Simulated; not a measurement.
# CH₃F₃GeS: one molecule under many settings

How do the results and run time of CH₃F₃GeS respond when the settings are drawn wide?

Method: the settings change from run to run; program: unnamed code, Gaussian basis.

### Step 1. The relaxed structure

The structure was relaxed beforehand with PBE0-D4 in a triple-zeta def2 set.

SMILES `C[S][Ge]([F])([F])[F]`, 9 atoms, charge 0, spin multiplicity 1.

Atoms are counted from 1 here; the program's logs count them from 0.

Bond lengths: C1–S2 1.823 Å, C1–H7 1.089 Å, C1–H8 1.088 Å, C1–H9 1.088 Å, S2–Ge3 2.159 Å, Ge3–F4 1.713 Å, Ge3–F5 1.706 Å, Ge3–F6 1.713 Å. Angles: S2–C1–H7 105.2°, S2–C1–H8 111.1°, S2–C1–H9 111.1°, H7–C1–H8 109.1°, H7–C1–H9 109.2°, H8–C1–H9 110.9°, C1–S2–Ge3 97.8°, S2–Ge3–F4 113.6°, S2–Ge3–F5 111.4°, S2–Ge3–F6 113.6°, F4–Ge3–F5 107.0°, F4–Ge3–F6 103.7°, F5–Ge3–F6 107.1°.

### Step 2. MP2/def2-TZVP

Options: unrestricted orbitals, a grid of angular degree 11, the search for lower states set to full.

in.yaml reads:

```yaml
crystal:
  periodic: [false, false, false]
  atoms:
    - {symbol: C, position_ang: [-0.093021, -1.230945, 0.966228]}
    - {symbol: S, position_ang: [1.329514, -0.414074, 0.171217]}
    - {symbol: Ge, position_ang: [0.234081, 1.109710, -0.896789]}
    - {symbol: F, position_ang: [-0.922106, 0.480827, -1.993061]}
    - {symbol: F, position_ang: [1.281478, 2.113117, -1.795715]}
    - {symbol: F, position_ang: [-0.688488, 2.131573, 0.122411]}
    - {symbol: H, position_ang: [0.335359, -2.043681, 1.551619]}
    - {symbol: H, position_ang: [-0.772770, -1.645254, 0.224147]}
    - {symbol: H, position_ang: [-0.615648, -0.547574, 1.632743]}
basis:
  gaussian: {orbitals: def2-TZVP, final_grid: {core_spheres: 5, valence_spheres: 4, degree: 11}}
magnetization: {spin_polarized: true, initial_magnetization: 0}
hamiltonian: {xc: {name: HF}}
correlation: {method: mp2}
scf: {lower_state_search: full}
output: {forces: true}
```

Command:

```bash
dft run in.yaml --threads 4 --pin off --events-out ev --progress --plain --max-ram 11315MiB
```

Output (excerpt; [...] marks lines left out):

```text
Functional definition: HF
  name "HF"
  cite "Fock, Z. Phys. 61, 126 (1930) doi:10.1007/BF01340294"
  parent pbe
[...]
1515 factors; integrals over basis functions are off by at most 1.0e-3 eV
[...]
mean field -76495.20647935 eV, -2811.1469878028 hartree, gradient 9.5e-6 eV, S^2 0.000000; 0 other end points of the search recorded, 0 dependent functions left out
18 core orbitals not correlated: weight in the atoms' cores, before any rotation towards them, 1.000 or more for the frozen orbitals, at most 0.000 for the correlated occupied ones
reference -76495.20647935 eV, -2811.1469878028 hartree; 24, 24 occupied and 185, 185 virtual orbitals, 1515 factors
second order -36.19645378 eV of doubles, -0.00000000 eV of singles
[...]
Total energy: -76531.40293313 eV, -2812.4771829443 hartree
Atom 0 at    -0.093021    -1.230945     0.966228 Å, force    -0.113032    -0.053914     0.054329 eV/Å
Atom 1 at     1.329514    -0.414074     0.171217 Å, force     0.100409     0.126776    -0.110338 eV/Å
Atom 2 at     0.234081     1.109710    -0.896789 Å, force    -0.035913    -0.016182     0.016250 eV/Å
Atom 3 at    -0.922106     0.480827    -1.993061 Å, force     0.039786     0.000131     0.030558 eV/Å
Atom 4 at     1.281478     2.113117    -1.795715 Å, force    -0.014379    -0.038491     0.032144 eV/Å
Atom 5 at    -0.688488     2.131573     0.122411 Å, force     0.035559    -0.033560    -0.013006 eV/Å
Atom 6 at     0.335359    -2.043681     1.551619 Å, force    -0.018770     0.020092    -0.012950 eV/Å
Atom 7 at    -0.772770    -1.645254     0.224147 Å, force     0.005711     0.014617     0.022791 eV/Å
Atom 8 at    -0.615648    -0.547574     1.632743 Å, force     0.000629    -0.019469    -0.019778 eV/Å
Dipole moment:     0.003136    -0.565774     0.441328 e Å
```

It took 17 s on 4 threads of Arm Neoverse V2, shared host; peak memory 1.1 GiB.

Largest force 0.196 eV/Å, dipole 3.45 D, ⟨S²⟩ 0.000.

### Step 3. wB97/aug-cc-pVDZ

Set apart from the defaults: charge -1, multiplicity 2, density fitting with cc-pVTZ-jkfit.

Changes to in.yaml since step 2:

```diff
@@ -13,7 +13,6 @@
 basis:
-  gaussian: {orbitals: def2-TZVP, final_grid: {core_spheres: 5, valence_spheres: 4, degree: 11}}
-magnetization: {spin_polarized: true, initial_magnetization: 0}
-hamiltonian: {xc: {name: HF}}
-correlation: {method: mp2}
-scf: {lower_state_search: full}
+  gaussian: {orbitals: aug-cc-pVDZ, fitting: {mean_field: cc-pVTZ-jkfit}}
+total_charge: -1
+magnetization: {spin_polarized: true, initial_magnetization: 1}
+hamiltonian: {xc: {name: wB97}}
 output: {forces: true}
```

Same command.

Output (excerpt; [...] marks lines left out):

```text
Functional definition: wB97
  name "wB97"
  cite "Chai & Head-Gordon, J. Chem. Phys. 128, 084106 (2008) doi:10.1063/1.2834918"
  cite "Becke, J. Chem. Phys. 107, 8554 (1997) doi:10.1063/1.475007"
[...]
  # The coefficients of nought are those of the uniform gas.
[...]
      + integral(e_c_pw_opposite_spin*poly(b97_u_opposite, 1, cos1, cos2, cos3, cos4))
734 factors; integrals over basis functions are off by at most 2.5e-1 eV
734 factors; integrals over basis functions are off by at most 1.3e-2 eV
[...]
mean field -76597.10741935 eV, -2814.8917782768 hartree, gradient 8.1e-6 eV, S^2 0.750203; 4 other end points of the search recorded, 0 dependent functions left out
[...]
reference -76597.10741717 eV, -2814.8917781967 hartree; 43, 42 occupied and 139, 140 virtual orbitals, 734 factors
Total energy: -76597.10741717 eV, -2814.8917781967 hartree
Atom 0 at    -0.093021    -1.230945     0.966228 Å, force     0.199745    -0.059575     0.023661 eV/Å
Atom 1 at     1.329514    -0.414074     0.171217 Å, force    -0.003216     0.280430    -0.218828 eV/Å
Atom 2 at     0.234081     1.109710    -0.896789 Å, force     0.757145    -1.406383     1.013482 eV/Å
Atom 3 at    -0.922106     0.480827    -1.993061 Å, force    -0.668889    -0.180511    -0.682360 eV/Å
Atom 4 at     1.281478     2.113117    -1.795715 Å, force     0.538998     0.718641    -0.619943 eV/Å
Atom 5 at    -0.688488     2.131573     0.122411 Å, force    -0.546249     0.683318     0.424292 eV/Å
Atom 6 at     0.335359    -2.043681     1.551619 Å, force    -0.038901    -0.098456     0.081936 eV/Å
Atom 7 at    -0.772770    -1.645254     0.224147 Å, force    -0.142861    -0.134080    -0.223781 eV/Å
Atom 8 at    -0.615648    -0.547574     1.632743 Å, force    -0.095772     0.196616     0.201541 eV/Å
Dipole moment:    -0.646265     3.511804    -2.665112 e Å
```

Run time: 29 s. Hardware: 4 threads of Arm Neoverse V2, shared host; peak memory 0.79 GiB.

Largest force 1.892 eV/Å, ⟨S²⟩ 0.750.

### Step 4. PBE0/def2-mTZVP

Set apart from the defaults: charge +1, multiplicity 2, D4 dispersion, the search for lower states set to off.

Changes to in.yaml since step 3:

```diff
@@ -13,6 +13,7 @@
 basis:
-  gaussian: {orbitals: aug-cc-pVDZ, fitting: {mean_field: cc-pVTZ-jkfit}}
-total_charge: -1
+  gaussian: {orbitals: def2-mTZVP}
+total_charge: 1
 magnetization: {spin_polarized: true, initial_magnetization: 1}
-hamiltonian: {xc: {name: wB97}}
+hamiltonian: {xc: {name: PBE0}, dispersion: d4}
+scf: {lower_state_search: off}
 output: {forces: true}
```

Same command.

Output (excerpt; [...] marks lines left out):

```text
Functional definition: PBE0
  name "PBE0"
  cite "Adamo & Barone, J. Chem. Phys. 110, 6158 (1999) doi:10.1063/1.478522"
  cite "Perdew, Burke & Ernzerhof, Phys. Rev. Lett. 77, 3865 (1996) doi:10.1103/PhysRevLett.77.3865"
  parent pbe
[...]
1252 factors; integrals over basis functions are off by at most 1.0e-3 eV
[...]
mean field -76567.45657758 eV, -2813.8021299400 hartree, gradient 2.9e-6 eV, S^2 0.754348; 0 other end points of the search recorded, 0 dependent functions left out
[...]
reference -76567.45660281 eV, -2813.8021308670 hartree; 42, 41 occupied and 101, 102 virtual orbitals, 1252 factors
Total energy: -76567.62965839 eV, -2813.8084905426 hartree
Atom 0 at    -0.093021    -1.230945     0.966228 Å, force     0.844159    -0.415601     0.227400 eV/Å
Atom 1 at     1.329514    -0.414074     0.171217 Å, force     0.358465    -1.499307     1.130733 eV/Å
Atom 2 at     0.234081     1.109710    -0.896789 Å, force    -2.071761     3.276620    -2.328275 eV/Å
Atom 3 at    -0.922106     0.480827    -1.993061 Å, force     0.651990    -0.375824     0.600839 eV/Å
Atom 4 at     1.281478     2.113117    -1.795715 Å, force    -0.019674    -0.678039     0.531845 eV/Å
Atom 5 at    -0.688488     2.131573     0.122411 Å, force     0.600817    -0.741179     0.132184 eV/Å
Atom 6 at     0.335359    -2.043681     1.551619 Å, force    -0.023097    -0.012118     0.013250 eV/Å
Atom 7 at    -0.772770    -1.645254     0.224147 Å, force    -0.186137     0.113001    -0.295401 eV/Å
Atom 8 at    -0.615648    -0.547574     1.632743 Å, force    -0.154763     0.332448    -0.012574 eV/Å
Dipole moment:     0.416230    -1.457143     1.091373 e Å
Checks for a lower state left out: stability, starts, cluster_reference, orbital_swaps, neighbouring_geometries, increment
```

Run time: 2.7 s. Hardware: 4 threads of Arm Neoverse V2, shared host; peak memory 0.35 GiB.

Largest force 4.522 eV/Å, ⟨S²⟩ 0.754.

### Step 5. HSE06/pcseg-2

Options: charge -1, multiplicity 2, a grid of angular degree 23, finite nuclei, D3(BJ) with three-body dispersion, relativity set to none.

Changes to in.yaml since step 4:

```diff
@@ -13,7 +13,5 @@
 basis:
-  gaussian: {orbitals: def2-mTZVP}
-total_charge: 1
+  gaussian: {orbitals: pcseg-2, final_grid: {core_spheres: 8, valence_spheres: 7, degree: 23}, nuclear_model: gaussian}
+total_charge: -1
 magnetization: {spin_polarized: true, initial_magnetization: 1}
-hamiltonian: {xc: {name: PBE0}, dispersion: d4}
-scf: {lower_state_search: off}
-output: {forces: true}
+hamiltonian: {xc: {name: HSE06}, dispersion: d3bjatm, pseudopotentials: {relativity: none}}
```

Launched as before.

Output (excerpt; [...] marks lines left out):

```text
Functional definition: HSE06
  name "HSE06"
  cite "Heyd, Scuseria & Ernzerhof, J. Chem. Phys. 118, 8207 (2003) doi:10.1063/1.1564060"
  cite "Krukau, Vydrov, Izmaylov & Scuseria, J. Chem. Phys. 125, 224106 (2006) doi:10.1063/1.2404663"
  cite "Heyd & Scuseria, J. Chem. Phys. 120, 7274 (2004) doi:10.1063/1.1668634"
  cite "Ernzerhof & Perdew, J. Chem. Phys. 109, 3313 (1998) doi:10.1063/1.476928"
  cite "Perdew, Burke & Ernzerhof, Phys. Rev. Lett. 77, 3865 (1996) doi:10.1103/PhysRevLett.77.3865"
  parent pbe
[...]
  # The whole range is PBE's own exchange, as in plane waves. The composition of these papers is wPBEh.
[...]
1455 factors; their error is unknown
93 factors; integrals over basis functions are off by at most 3.3e-7 eV
[...]
mean field -76578.48338083 eV, -2814.2073574851 hartree, gradient 1.5e-5 eV, S^2 0.752152; 3 other end points of the search recorded, 0 dependent functions left out
reference -76578.48343497 eV, -2814.2073594747 hartree; 43, 42 occupied and 196, 197 virtual orbitals, 1455 factors
Total energy: -76578.62803725 eV, -2814.2126735107 hartree
```

It took 11 s on 4 threads of Arm Neoverse V2, shared host; peak memory 1.1 GiB.

⟨S²⟩ 0.752.

### Step 6. LC-wPBE/pcseg-2

Set apart from the defaults: the search for lower states set to off.

Changes to in.yaml since step 5:

```diff
@@ -13,5 +13,4 @@
 basis:
-  gaussian: {orbitals: pcseg-2, final_grid: {core_spheres: 8, valence_spheres: 7, degree: 23}, nuclear_model: gaussian}
-total_charge: -1
-magnetization: {spin_polarized: true, initial_magnetization: 1}
-hamiltonian: {xc: {name: HSE06}, dispersion: d3bjatm, pseudopotentials: {relativity: none}}
+  gaussian: {orbitals: pcseg-2}
+hamiltonian: {xc: {name: LC-wPBE}}
+scf: {lower_state_search: off}
```

Same command.

Output (excerpt; [...] marks lines left out):

```text
Functional definition: LC-wPBE
  name "LC-wPBE"
  cite "Vydrov & Scuseria, J. Chem. Phys. 125, 234109 (2006) doi:10.1063/1.2409292"
  cite "Heyd & Scuseria, J. Chem. Phys. 120, 7274 (2004) doi:10.1063/1.1668634"
  cite "Ernzerhof & Perdew, J. Chem. Phys. 109, 3313 (1998) doi:10.1063/1.476928"
  cite "Perdew, Burke & Ernzerhof, Phys. Rev. Lett. 77, 3865 (1996) doi:10.1103/PhysRevLett.77.3865"
  parent pbe
[...]
1403 factors; their error is unknown
380 factors; integrals over basis functions are off by at most 2.0e-5 eV
[...]
mean field -76584.51621972 eV, -2814.4290602251 hartree, gradient 9.0e-6 eV, S^2 0.000000; 0 other end points of the search recorded, 0 dependent functions left out
reference -76584.51621973 eV, -2814.4290602254 hartree; 42, 42 occupied and 197, 197 virtual orbitals, 1403 factors
Total energy: -76584.51621973 eV, -2814.4290602254 hartree
Checks for a lower state left out: stability, starts, cluster_reference, orbital_swaps, neighbouring_geometries, increment
```

It took 1.6 s on 4 threads of Arm Neoverse V2, shared host; peak memory 0.42 GiB.

### Step 7. revPBE/def2-mTZVPP

Set apart from the defaults: finite nuclei.

Changes to in.yaml since step 6:

```diff
@@ -13,4 +13,4 @@
 basis:
-  gaussian: {orbitals: pcseg-2}
-hamiltonian: {xc: {name: LC-wPBE}}
-scf: {lower_state_search: off}
+  gaussian: {orbitals: def2-mTZVPP, nuclear_model: gaussian}
+hamiltonian: {xc: {name: revPBE}}
+output: {forces: true}
```

Same command.

Output (excerpt; [...] marks lines left out):

```text
Functional definition: revPBE
  name "revPBE"
  cite "Zhang & Yang, Phys. Rev. Lett. 80, 890 (1998) doi:10.1103/PhysRevLett.80.890"
  cite "Perdew, Burke & Ernzerhof, Phys. Rev. Lett. 77, 3865 (1996) doi:10.1103/PhysRevLett.77.3865"
[...]
1405 factors; their error is unknown
[...]
mean field -76588.23344449 eV, -2814.5656657158 hartree, gradient 5.5e-5 eV, S^2 0.000000; 0 other end points of the search recorded, 0 dependent functions left out
[...]
reference -76588.23348147 eV, -2814.5656670748 hartree; 42, 42 occupied and 127, 127 virtual orbitals, 1405 factors
Total energy: -76588.23348147 eV, -2814.5656670748 hartree
Atom 0 at    -0.093021    -1.230945     0.966228 Å, force    -0.272054    -0.183133     0.172843 eV/Å
Atom 1 at     1.329514    -0.414074     0.171217 Å, force     0.889836    -0.163294     0.028649 eV/Å
Atom 2 at     0.234081     1.109710    -0.896789 Å, force     0.359908    -0.449125     0.310647 eV/Å
Atom 3 at    -0.922106     0.480827    -1.993061 Å, force    -0.821432    -0.440737    -0.789544 eV/Å
Atom 4 at     1.281478     2.113117    -1.795715 Å, force     0.771550     0.714524    -0.642507 eV/Å
Atom 5 at    -0.688488     2.131573     0.122411 Å, force    -0.654152     0.737862     0.720472 eV/Å
Atom 6 at     0.335359    -2.043681     1.551619 Å, force     0.091586    -0.232006     0.171092 eV/Å
Atom 7 at    -0.772770    -1.645254     0.224147 Å, force    -0.203605    -0.139550    -0.175590 eV/Å
Atom 8 at    -0.615648    -0.547574     1.632743 Å, force    -0.161636     0.155459     0.203937 eV/Å
Dipole moment:    -0.013146    -0.543873     0.426014 e Å
```

It took 1.7 s on 4 threads of Arm Neoverse V2, shared host.

Largest force 1.232 eV/Å, dipole 3.32 D.

### Step 8. B97/def2-SVPD

Changes to in.yaml since step 7:

```diff
@@ -13,4 +13,3 @@
 basis:
-  gaussian: {orbitals: def2-mTZVPP, nuclear_model: gaussian}
-hamiltonian: {xc: {name: revPBE}}
-output: {forces: true}
+  gaussian: {orbitals: def2-SVPD}
+hamiltonian: {xc: {name: B97}}
```

The command is unchanged.

Output (excerpt; [...] marks lines left out):

```text
Functional definition: B97
  name "B97"
  cite "Becke, J. Chem. Phys. 107, 8554 (1997) doi:10.1063/1.475007"
[...]
      + integral(e_c_pw_opposite_spin*poly(b97_u_opposite, cos0, cos1, cos2))
1625 factors; their error is unknown
[...]
mean field -76569.75670335 eV, -2813.8866580030 hartree, gradient 6.0e-5 eV, S^2 0.000000; 0 other end points of the search recorded, 0 dependent functions left out
reference -76569.75674024 eV, -2813.8866593587 hartree; 42, 42 occupied and 136, 136 virtual orbitals, 1625 factors
Total energy: -76569.75674024 eV, -2813.8866593587 hartree
```

Run time: 4.8 s. Hardware: 4 threads of Arm Neoverse V2, shared host; peak memory 0.55 GiB.

### Step 9. wPBEh/aug-cc-pVDZ

Set apart from the defaults: high accuracy.

Changes to in.yaml since step 8:

```diff
@@ -13,3 +13,5 @@
 basis:
-  gaussian: {orbitals: def2-SVPD}
-hamiltonian: {xc: {name: B97}}
+  gaussian: {orbitals: aug-cc-pVDZ}
+hamiltonian: {xc: {name: wPBEh}}
+accuracy: high
+output: {forces: true}
```

The command is unchanged.

Output (excerpt; [...] marks lines left out):

```text
Functional definition: wPBEh
  name "wPBEh"
  cite "Heyd, Scuseria & Ernzerhof, J. Chem. Phys. 118, 8207 (2003) doi:10.1063/1.1564060"
  cite "Krukau, Vydrov, Izmaylov & Scuseria, J. Chem. Phys. 125, 224106 (2006) doi:10.1063/1.2404663"
  cite "Heyd & Scuseria, J. Chem. Phys. 120, 7274 (2004) doi:10.1063/1.1668634"
  cite "Ernzerhof & Perdew, J. Chem. Phys. 109, 3313 (1998) doi:10.1063/1.476928"
  cite "Perdew, Burke & Ernzerhof, Phys. Rev. Lett. 77, 3865 (1996) doi:10.1103/PhysRevLett.77.3865"
  parent pbe
[...]
3728 factors; integrals over basis functions are off by at most 4.4e-9 eV
169 factors; integrals over basis functions are off by at most 1.2e-9 eV
[...]
mean field -76575.64361430 eV, -2814.1029979902 hartree, gradient 3.3e-8 eV, S^2 0.000000; 0 other end points of the search recorded, 0 dependent functions left out
[...]
reference -76575.64362299 eV, -2814.1029983096 hartree; 42, 42 occupied and 140, 140 virtual orbitals, 3728 factors
Total energy: -76575.64362299 eV, -2814.1029983096 hartree
Atom 0 at    -0.093021    -1.230945     0.966228 Å, force    -0.070079    -0.015766     0.019916 eV/Å
Atom 1 at     1.329514    -0.414074     0.171217 Å, force     0.345589    -0.034911    -0.011291 eV/Å
Atom 2 at     0.234081     1.109710    -0.896789 Å, force     0.275044    -0.387675     0.271962 eV/Å
Atom 3 at    -0.922106     0.480827    -1.993061 Å, force    -0.444041    -0.220701    -0.413859 eV/Å
Atom 4 at     1.281478     2.113117    -1.795715 Å, force     0.409116     0.402040    -0.358561 eV/Å
Atom 5 at    -0.688488     2.131573     0.122411 Å, force    -0.357019     0.390789     0.369424 eV/Å
Atom 6 at     0.335359    -2.043681     1.551619 Å, force     0.081144    -0.166631     0.121305 eV/Å
Atom 7 at    -0.772770    -1.645254     0.224147 Å, force    -0.136576    -0.101076    -0.150738 eV/Å
Atom 8 at    -0.615648    -0.547574     1.632743 Å, force    -0.103179     0.133931     0.151843 eV/Å
Dipole moment:     0.004917    -0.590092     0.460101 e Å
```

Run time: 15 s. Hardware: 4 threads of Arm Neoverse V2, shared host; peak memory 1.3 GiB.

Largest force 0.676 eV/Å, dipole 3.59 D.

### Step 10. wPBEh/def2-mTZVPP

Options: finite nuclei, high accuracy.

Changes to in.yaml since step 9:

```diff
@@ -13,3 +13,3 @@
 basis:
-  gaussian: {orbitals: aug-cc-pVDZ}
+  gaussian: {orbitals: def2-mTZVPP, nuclear_model: gaussian}
 hamiltonian: {xc: {name: wPBEh}}
```

Launched as before.

Output (excerpt; [...] marks lines left out):

```text
Functional definition: wPBEh
  name "wPBEh"
  cite "Heyd, Scuseria & Ernzerhof, J. Chem. Phys. 118, 8207 (2003) doi:10.1063/1.1564060"
  cite "Krukau, Vydrov, Izmaylov & Scuseria, J. Chem. Phys. 125, 224106 (2006) doi:10.1063/1.2404663"
  cite "Heyd & Scuseria, J. Chem. Phys. 120, 7274 (2004) doi:10.1063/1.1668634"
  cite "Ernzerhof & Perdew, J. Chem. Phys. 109, 3313 (1998) doi:10.1063/1.476928"
  cite "Perdew, Burke & Ernzerhof, Phys. Rev. Lett. 77, 3865 (1996) doi:10.1103/PhysRevLett.77.3865"
  parent pbe
[...]
3389 factors; integrals over basis functions are off by at most 1.5e-8 eV
118 factors; integrals over basis functions are off by at most 1.5e-9 eV
[...]
mean field -76579.08645690 eV, -2814.2295201220 hartree, gradient 8.6e-8 eV, S^2 0.000000; 0 other end points of the search recorded, 0 dependent functions left out
[...]
reference -76579.08645997 eV, -2814.2295202348 hartree; 42, 42 occupied and 127, 127 virtual orbitals, 3389 factors
Total energy: -76579.08645997 eV, -2814.2295202348 hartree
Atom 0 at    -0.093021    -1.230945     0.966228 Å, force    -0.175364    -0.123376     0.115478 eV/Å
Atom 1 at     1.329514    -0.414074     0.171217 Å, force     0.283430     0.029108    -0.054378 eV/Å
Atom 2 at     0.234081     1.109710    -0.896789 Å, force     0.079404    -0.094656     0.064834 eV/Å
Atom 3 at    -0.922106     0.480827    -1.993061 Å, force    -0.159571    -0.066678    -0.148531 eV/Å
Atom 4 at     1.281478     2.113117    -1.795715 Å, force     0.139715     0.143146    -0.126700 eV/Å
Atom 5 at    -0.688488     2.131573     0.122411 Å, force    -0.129344     0.143456     0.120357 eV/Å
Atom 6 at     0.335359    -2.043681     1.551619 Å, force    -0.009716    -0.014806     0.013187 eV/Å
Atom 7 at    -0.772770    -1.645254     0.224147 Å, force    -0.015594    -0.018131    -0.005509 eV/Å
Atom 8 at    -0.615648    -0.547574     1.632743 Å, force    -0.012959     0.001936     0.021262 eV/Å
Dipole moment:    -0.003274    -0.575710     0.449780 e Å
```

Run time: 10 s. Hardware: 4 threads of Arm Neoverse V2, shared host; peak memory 1 GiB.

Largest force 0.290 eV/Å, dipole 3.51 D.

### Step 11. The runs in one table

| level | charge | multiplicity | geometry | functions | energy (eV) | time |
| --- | --- | --- | --- | --- | --- | --- |
| MP2/def2-TZVP | 0 | 1 | relaxed | 227 | -76531.403 | 17 s |
| wB97/aug-cc-pVDZ | -1 | 2 | relaxed | 182 | -76597.107 | 29 s |
| PBE0/def2-mTZVP | 1 | 2 | relaxed | 143 | -76567.630 | 2.7 s |
| HSE06/pcseg-2 | -1 | 2 | relaxed | 239 | -76578.628 | 11 s |
| LC-wPBE/pcseg-2 | 0 | 1 | relaxed | 239 | -76584.516 | 1.6 s |
| revPBE/def2-mTZVPP | 0 | 1 | relaxed | 169 | -76588.233 | 1.7 s |
| B97/def2-SVPD | 0 | 1 | relaxed | 178 | -76569.757 | 4.8 s |
| wPBEh/aug-cc-pVDZ | 0 | 1 | relaxed | 182 | -76575.644 | 15 s |
| wPBEh/def2-mTZVPP | 0 | 1 | relaxed | 169 | -76579.086 | 10 s |

### Step 12. What came out

| quantity | value |
| --- | --- |
| runs | 9 |
| quickest | LC-wPBE/pcseg-2, 1.6 s |
| slowest | wB97/aug-cc-pVDZ, 29 s |
| spread of total energies, same state and geometry | 56.8 eV |
| dipole, same state and geometry | 3.32 to 3.59 D |

What this shows: Run time spans a factor of 18, from LC-wPBE/pcseg-2 to wB97/aug-cc-pVDZ. The jobs differ in tasks and options as well as level. Total energies at one charge and spin differ by 57 eV between levels, so only differences within one level mean anything. At the PBE0-D4/def2-TZVP geometry and in the same state, the sound runs without point charges leave forces up to 1.23 eV/Å (revPBE/def2-mTZVPP). At that geometry and state the dipole changes by 8 % between the lowest and highest value.
